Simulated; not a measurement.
**GaAs (F-43m): phonon calculation by linear response, by script**

What are the phonon frequencies of GaAs (F-43m)? The task is a phonon calculation by linear response, for GaAs (F-43m).

Program: an electronic-structure code through its Python package. Level of theory: DFT LDA, plane waves, PAW. These are calculated values, not measurements.

**Measured values to compare with.**

“Evidence of valence band perturbations in GaAsN/GaAs(001): A combined variable-angle spectroscopic ellipsometry and modulated photoreflectance investigation”, 2008, arxiv:0805.2212 reports, for a bulk crystal of GaAs at 300 K: band gap 1.412 ± 0.01 eV (direct).

The results are compared with them further down.

## (1) Starting point

The structure is cubic, space group F-43m (No. 216). The conventional cell has a = 5.654 Å, b = 5.654 Å, c = 5.654 Å, α = 90.00°, β = 90.00°, γ = 90.00°. Ga (site symmetry -43m) is surrounded by 4 As at 2.45 Å. As (site symmetry -43m) has 4 Ga at 2.45 Å as nearest neighbours.

POSCAR, read by the script:

```text
GaAs
1.0
   0.00000000    2.82685000    2.82685000
   2.82685000    0.00000000    2.82685000
   2.82685000    2.82685000    0.00000000
Ga As
1 1
Direct
   0.00000000    0.00000000    0.00000000
   0.25000000    0.25000000    0.25000000
```

## (2) The script

The input, dfpt_gaas.py:

```python
"""Zone-centre and zone-boundary phonons of GaAs by linear response."""

from pathlib import Path

import dft as az
from ase.io import read
import numpy as np

atoms = read("POSCAR", format="vasp")
crystal = az.Crystal.from_ase(atoms)

setup = (
    crystal.calculation()
    .functional("lda")
    .basis(550)
    .occupations("fixed")
    .kpoints(6, 6, 6)
    .phonons("dfpt", points=[(0, 0, 0), (0.5, 0, 0)])
)
result = setup.run(threads=1, runs_dir="runs")
ph = result.phonons

for q in ph.qpoints:
    print("q =", np.round(q.q_frac, 3), "1/cm:", " ".join(f"{w:.1f}" for w in q.omega_inv_cm))
```

## (3) What the engine is handed

The engine receives this input:

```yaml
crystal:
  lattice:
    - [0.0, 2.82685, 2.82685]
    - [2.82685, 0.0, 2.82685]
    - [2.82685, 2.82685, 0.0]
  atoms:
    - { symbol: Ga, position: [0.0, 0.0, 0.0] }
    - { symbol: As, position: [0.25, 0.25, 0.25] }
basis:
  ecutwfc: 550.0
kpoints:
  mp_grid:
    grid: [6, 6, 6]
hamiltonian:
  xc: lda
scf:
  occupations:
    method: fixed
phonons:
  method: dfpt
  qpoints:
    - [0.0, 0.0, 0.0]
    - [0.5, 0.0, 0.0]
```

## (4) The run

The run is started by

```
> python dfpt_gaas.py
```

What it wrote:

```text
q = [0. 0. 0.] 1/cm: 0.0 0.0 0.0 260.7 260.7 260.7
q = [0.5 0.  0. ] 1/cm: 60.5 60.5 203.4 226.1 251.3 251.3
```

Run time: 54 s. Hardware: 1 thread of Arm Neoverse N1, shared host; peak memory 0.63 GiB.

## (5) What the engine kept of the run

The report of the run holds:

```
                                                                  item        value
                                                     SCF cycles in all            9
                                                       k-points solved           16
                                                           plane waves         1363
                                                                 bands           18
                                                     valence electrons           28
                                                      free energy (eV)  -8481.26426
                                                      Fermi level (eV)        7.879
lowest empty less highest filled level on the mesh, by band count (eV)        0.280
```

## (6) The modes

Frequencies in cm⁻¹ (negative: imaginary):

| q | frequencies |
| --- | --- |
| 0.000 0.000 0.000 | 0 0 0 261 261 261 |
| 0.500 0.000 0.000 | 61 61 203 226 251 251 |

## (7) Results

| quantity | value |
| --- | --- |
| free energy | -8481.2643 eV (-4240.6321 eV/atom) |
| gap on the mesh | 0.28 eV |
| highest frequency | 261 cm⁻¹ |
| imaginary modes at these points | none |

What this shows: No mode at these points is imaginary. The highest lies at 261 cm⁻¹ (7.8 THz). On the mesh the gap is 0.28 eV; the true edges may lie between its points. Measured gap of GaAs: 1.412 eV (direct; 300 K; “Evidence of valence band perturbations in GaAsN/GaAs(001): A combined variable-angle spectroscopic ellipsometry and modulated photoreflectance investigation”, 2008, arxiv:0805.2212). This calculation gives 0.28 eV (-80.2 %). So large a miss can be the level of theory's own, or it may mean another phase, state or a wrong row. 3 values of this kind are on record (1.412 to 1.51 eV); this one was drawn at random among those near their median, those with a stated uncertainty first. Semilocal functionals underestimate gaps, which is the main cause of such a shortfall; excitons and temperature, left out, lower measured gaps and so can't explain it. Reading the output:
- The cell isn't relaxed first, so the values belong to this volume.
- No non-analytic term is added, so at the zone centre the longitudinal optical modes of a polar crystal aren't split off.
- The structure is taken as given; imaginary modes can come from an unrelaxed or unstable start.
